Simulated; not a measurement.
# Ca: energies, forces and stress near the listed structure, part 2 of 2

A set of self-consistent runs on Ca under distortions that keep the symmetry, other functionals, to map its energy surface near the listed cell.

DFT PBEsol, scalar-relativistic, plane waves, PAW. The steps go on from the part before.

**7. Variant: scf.algorithm density_mixing, accuracy low**

The input, input.yaml:

```yaml
crystal:
  lattice:
    - [3.3988932124, 0.0, 0.0]
    - [0.0, 3.3988932124, 0.0]
    - [0.0, 0.0, 3.3988932124]
  atoms:
    - { symbol: Ca, position: [0.0, 0.0, 0.0] }
basis:
  ecutwfc: 500
kpoints:
  mp_grid: { grid: [12, 12, 12] }
hamiltonian:
  xc: r2scan
scf:
  occupations: { method: gaussian, width: 0.1 }
  algorithm: density_mixing
output:
  forces: true
  eigenvalues: true
  stress: true
accuracy: low
```

Command:

```sh
$ dft run input.yaml --threads 1 --pin off --max-ram 1331MiB --backend cpu --events-out ev --progress --plain --runs-dir out
```

The program printed (excerpt; [...] marks lines left out):

```text
settings of this run that can trade accuracy for cost: accuracy: low. Do not mix this run's numbers with those of runs without the same settings; the input reference describes each key
Warning: RAYON_NUM_THREADS=1 ignored (pool sized by the plan → 1); use --threads N
[...]
Pseudopotentials: kind: paw
Pseudopotential: Ca, paw, valence charge 10, recommended cutoff 500 eV (meta_gga), Ca.paw
Functional definition: r2SCAN
[...]
Crystal: 1 atoms, lattice volume = 39.266 Å³
Basis set: ecut = 500 eV, 1021 PW (Γ), exchange–correlation on 75×75×75 points (27 copies of the dense FFT grid, shifted against one another)
Bands: 9, of which v1, the nominal top of the filled ones, is band 5 counted from 1 (4 counted from 0)
Symmetry: 48 space group operations
Space group: Pm-3m (ITA 221), of the structure as read, at distance tolerance 3.4e-5 Å
k-points: 84 of 1728
[...]
SCF iter   6: F=-1821.264259 eV  HF=-1821.264259 eV  |F-HF|=1.25e-8  |Δ(HF+E_count)|=   2.95e-8  Δρ=6.47e-6  dr2=1.94e-8  dr2_τ=5.41e-10  ethr=1.00e-9  ⟨swp⟩=5.1  Hψ=3797  notcnv=0
[...]
SCF converged after 6 iterations
Free energy (F): -1821.264259 eV
[...]
E sigma→0 (E₀):  -1821.262672 eV
Entropy (-TS):   -0.003175 eV (-3.175 meV/atom)
Fermi energy:    5.460219 eV
[...]
--- Forces (eV/Å), atoms counted from 1 ---
  atom   1  Ca     0.00000000     0.00000000     0.00000000
[...]
--- Stress (GPa, compression-positive) ---
        0.975043       0.000000      -0.000000
        0.000000       0.975043       0.000000
        0.000000       0.000000       0.975043
  P = ⅓ Tr σ = 0.9750 GPa (9.750 kbar)
--- Band table (eV; the first three rows and the last of 84) ---
  k-point 0: bands = ["-38.4468", "-18.4258", "-18.4258", "-18.4258", "1.2174", "6.5018", "6.5018", "10.2035", "10.2035"]
[...]
settings of this run that can trade accuracy for cost: accuracy: low. Do not mix this run's numbers with those of runs without the same settings; the input reference describes each key
```

It took 7.2 s on 1 thread of an x86-64 CPU, shared host; peak memory 0.35 GiB.

| run | ending | energy change | pressure (GPa) | gap (eV) | force (eV/Å) | cycles | time |
| --- | --- | --- | --- | --- | --- | --- | --- |
| step 6 | converged | 0 | 1.0 | 0.00 | 0.00 | 6 | 7.9 s |
| variant | converged | 0.0 meV/atom | 1.0 | 0.00 | 0.00 | 6 | 7.2 s |

Changing the solver and accuracy level hardly moves the energy: 0.0 meV/atom.

**8. A change within the space group**

What differs from the listed cell: strain xx, yy, zz, yz, xz, xy = +1.8, +1.8, +1.8, +0.0, +0.0, +0.0 %.

The input, input.yaml:

```yaml
crystal:
  lattice:
    - [3.5520801123, 0.0, 0.0]
    - [0.0, 3.5520801123, 0.0]
    - [0.0, 0.0, 3.5520801123]
  atoms:
    - { symbol: Ca, position: [0.0, 0.0, 0.0] }
basis:
  ecutwfc: 420
kpoints:
  mp_grid: { grid: [12, 12, 12] }
hamiltonian:
  xc: pbesol
scf:
  occupations: { method: gaussian, width: 0.1 }
output:
  forces: true
  stress: true
  eigenvalues: true
```

Command:

```sh
$ dft run input.yaml --threads 1 --pin off --max-ram 1331MiB --backend cpu --events-out ev --progress --plain --runs-dir out
```

The program printed (excerpt; [...] marks lines left out):

```text
Warning: RAYON_NUM_THREADS=1 ignored (pool sized by the plan → 1); use --threads N
[...]
[... 3 set-up lines as earlier in the session ...]
[...]
Crystal: 1 atoms, lattice volume = 44.818 Å³
Basis set: ecut = 420 eV, 895 PW (Γ), exchange–correlation on 48×48×48 points (8 copies of the dense FFT grid, shifted against one another)
Bands: 9, of which v1, the nominal top of the filled ones, is band 5 counted from 1 (4 counted from 0)
[... 2 set-up lines as earlier in the session ...]
k-points: 84 of 1728
[...]
SCF iter   1: F=—  HF=-1793.332570 eV  |F-HF|=—  |Δ(HF+E_count)|=         —  Δρ=2.91e-3  dr2=5.51e-3  ethr=1.77e-3  ⟨swp⟩=5.6  Hψ=6045  notcnv=0
[...]
SCF iter   6: F=-1793.331257 eV  HF=-1793.331257 eV  |F-HF|=2.64e-11  |Δ(HF+E_count)|=   1.20e-9  Δρ=5.23e-7  dr2=8.60e-11  ethr=4.99e-11  ⟨swp⟩=1.3  Hψ=2356  notcnv=0
[...]
SCF converged after 6 iterations
Free energy (F): -1793.331257 eV
[...]
E sigma→0 (E₀):  -1793.328198 eV
Entropy (-TS):   -0.006118 eV (-6.118 meV/atom)
Fermi energy:    4.399403 eV
[...]
--- Forces (eV/Å), atoms counted from 1 ---
  atom   1  Ca     0.00000000     0.00000000     0.00000000
[...]
--- Stress (GPa, compression-positive) ---
       -0.877135      -0.000000       0.000000
       -0.000000      -0.877135       0.000000
        0.000000       0.000000      -0.877135
  P = ⅓ Tr σ = -0.8771 GPa (-8.771 kbar)
--- Band table (eV; the first three rows and the last of 84) ---
  k-point 0: bands = ["-37.7317", "-18.7046", "-18.7046", "-18.7046", "0.5826", "5.1945", "5.1945", "8.3486", "8.3486"]
[...]
```

Run time: 3.3 s. Hardware: 1 thread of an x86-64 CPU, shared host; peak memory 0.32 GiB.

**9. A distortion that keeps the symmetry**

The change: strain xx, yy, zz, yz, xz, xy = +4.1, +4.1, +4.1, +0.0, +0.0, +0.0 %.

input.yaml, as its differences from that of step 8:

```diff
@@ -2,5 +2,5 @@
   lattice:
-    - [3.5520801123, 0.0, 0.0]
-    - [0.0, 3.5520801123, 0.0]
-    - [0.0, 0.0, 3.5520801123]
+    - [3.6301562412, 0.0, 0.0]
+    - [0.0, 3.6301562412, 0.0]
+    - [0.0, 0.0, 3.6301562412]
   atoms:
@@ -19 +19,2 @@
   eigenvalues: true
+  populations: true
```

Command:

```sh
$ dft run input.yaml --threads 1 --pin off --max-ram 1331MiB --backend cpu --events-out ev --progress --plain --runs-dir out
```

The program printed (excerpt; [...] marks lines left out):

```text
Warning: RAYON_NUM_THREADS=1 ignored (pool sized by the plan → 1); use --threads N
[...]
[... 3 set-up lines as earlier in the session ...]
[...]
Crystal: 1 atoms, lattice volume = 47.838 Å³
Basis set: ecut = 420 eV, 925 PW (Γ), exchange–correlation on 50×50×50 points (8 copies of the dense FFT grid, shifted against one another)
Bands: 9, of which v1, the nominal top of the filled ones, is band 5 counted from 1 (4 counted from 0)
[... 2 set-up lines as earlier in the session ...]
k-points: 84 of 1728
[...]
SCF iter   1: F=—  HF=-1793.311521 eV  |F-HF|=—  |Δ(HF+E_count)|=         —  Δρ=3.15e-3  dr2=7.14e-3  ethr=1.77e-3  ⟨swp⟩=5.5  Hψ=5995  notcnv=0
[...]
the search or the solves at the SCF's close seem to have found levels that the self-consistency loop had missed (the run counts 1). By its estimate they hold under 1e-12 electrons; where the run keeps them, the occupations were computed again with them
[...]
SCF converged after 6 iterations
Free energy (F): -1793.309919 eV
[...]
E sigma→0 (E₀):  -1793.306686 eV
Entropy (-TS):   -0.006467 eV (-6.467 meV/atom)
Fermi energy:    3.986325 eV
[...]
--- Forces (eV/Å), atoms counted from 1 ---
  atom   1  Ca     0.00000000     0.00000000    -0.00000000
[...]
--- Stress (GPa, compression-positive) ---
       -1.364250       0.000000      -0.000000
       -0.000000      -1.364250       0.000000
        0.000000       0.000000      -1.364250
  P = ⅓ Tr σ = -1.3643 GPa (-13.643 kbar)
--- Band table (eV; the first three rows and the last of 84) ---
  k-point 0: bands = ["-38.2704", "-19.2541", "-19.2541", "-19.2541", "0.2717", "4.7864", "4.7864", "7.7252", "7.7252"]
[...]
--- Löwdin populations: 1 site ---
  site symbol       q [e]
     0     Ca      9.3150
  spilling = 0.068497 (of n_electrons = 10.000000)
```

Run time: 4.8 s. Hardware: 1 thread of an x86-64 CPU, shared host; peak memory 0.33 GiB.

Per atom:

| atom | Löwdin electrons |
| --- | --- |
| Ca1 | 9.32 |

The Löwdin counts miss 0.68 of the 10 electrons, which the atomic orbitals do not span, so they are no charges.

**10. Changing settings: chi_scale 0.3**

input.yaml, as its differences from that of step 9:

```diff
@@ -15,6 +15,6 @@
   occupations: { method: gaussian, width: 0.1 }
+  initial_density: { chi_scale: 0.3 }
 output:
   forces: true
+  eigenvalues: true
   stress: true
-  eigenvalues: true
-  populations: true
```

Command:

```sh
$ dft run input.yaml --threads 1 --pin off --max-ram 1331MiB --backend cpu --events-out ev --progress --plain --runs-dir out
```

The program printed (excerpt; [...] marks lines left out):

```text
Warning: RAYON_NUM_THREADS=1 ignored (pool sized by the plan → 1); use --threads N
[...]
[... 3 set-up lines as earlier in the session ...]
[...]
Crystal: 1 atoms, lattice volume = 47.838 Å³
Basis set: ecut = 420 eV, 925 PW (Γ), exchange–correlation on 50×50×50 points (8 copies of the dense FFT grid, shifted against one another)
Bands: 9, of which v1, the nominal top of the filled ones, is band 5 counted from 1 (4 counted from 0)
[... 2 set-up lines as earlier in the session ...]
k-points: 84 of 1728
[...]
SCF iter   1: F=—  HF=-1793.304875 eV  |F-HF|=—  |Δ(HF+E_count)|=         —  Δρ=7.24e-3  dr2=3.13e-2  ethr=3.10e-3  ⟨swp⟩=5.5  Hψ=5978  notcnv=0
[...]
SCF iter   6: F=-1793.309919 eV  HF=-1793.309919 eV  |F-HF|=5.56e-10  |Δ(HF+E_count)|=   1.06e-8  Δρ=3.04e-6  dr2=3.65e-9  ethr=1.00e-9  ⟨swp⟩=4.9  Hψ=3552  notcnv=0
[...]
SCF converged after 6 iterations
Free energy (F): -1793.309919 eV
[...]
E sigma→0 (E₀):  -1793.306686 eV
Entropy (-TS):   -0.006467 eV (-6.467 meV/atom)
Fermi energy:    3.986331 eV
[...]
--- Forces (eV/Å), atoms counted from 1 ---
  atom   1  Ca     0.00000000    -0.00000000    -0.00000000
[...]
--- Stress (GPa, compression-positive) ---
       -1.364196       0.000000       0.000000
        0.000000      -1.364196       0.000000
        0.000000       0.000000      -1.364196
  P = ⅓ Tr σ = -1.3642 GPa (-13.642 kbar)
--- Band table (eV; the first three rows and the last of 84) ---
  k-point 0: bands = ["-38.2704", "-19.2540", "-19.2540", "-19.2540", "0.2717", "4.7864", "4.7864", "7.7253", "7.7253"]
[...]
```

Wall time 3.9 s (1 thread of an x86-64 CPU, shared host); peak memory 0.3 GiB.

| run | ending | energy change | pressure (GPa) | gap (eV) | force (eV/Å) | cycles | time |
| --- | --- | --- | --- | --- | --- | --- | --- |
| step 9 | converged | 0 | -1.4 | 0.00 | 0.00 | 6 | 4.8 s |
| variant | converged | 0.0 meV/atom | -1.4 | 0.00 | 0.00 | 6 | 3.9 s |

Energy and cycle count are those of the reference, so the change (start) left the result and the number of cycles as they were.

**11. Summary of results**

This closing draws on all 2 parts.

| step | case | energy (meV/atom) | pressure (GPa) | largest force (eV/Å) | gap on the mesh (eV) |
| --- | --- | --- | --- | --- | --- |
| 2 | functional and cell changed: PBE | n/a | -0.4 | 0.00 | 0.00 |
| 4 | a distortion that keeps the symmetry | +0.0 | 0.9 | 0.00 | 0.00 |
| 5 | another functional, on a distorted cell: LDA | n/a | -0.5 | 0.00 | 0.00 |
| 6 | another functional, on a distorted cell: r2SCAN | n/a | 1.0 | 0.00 | 0.00 |
| 8 | a change within the space group | +5.1 | -0.9 | 0.00 | 0.00 |
| 9 | a distortion that keeps the symmetry | +26.7 | -1.4 | 0.00 | 0.00 |

Energies are counted from step 4, with the smearing taken to zero. Other atoms or functionals have another zero of energy (n/a). A gap of 0.00 means none on the mesh at this level.

In words: The distorted cells of the listed formula and level show no gap on the mesh.
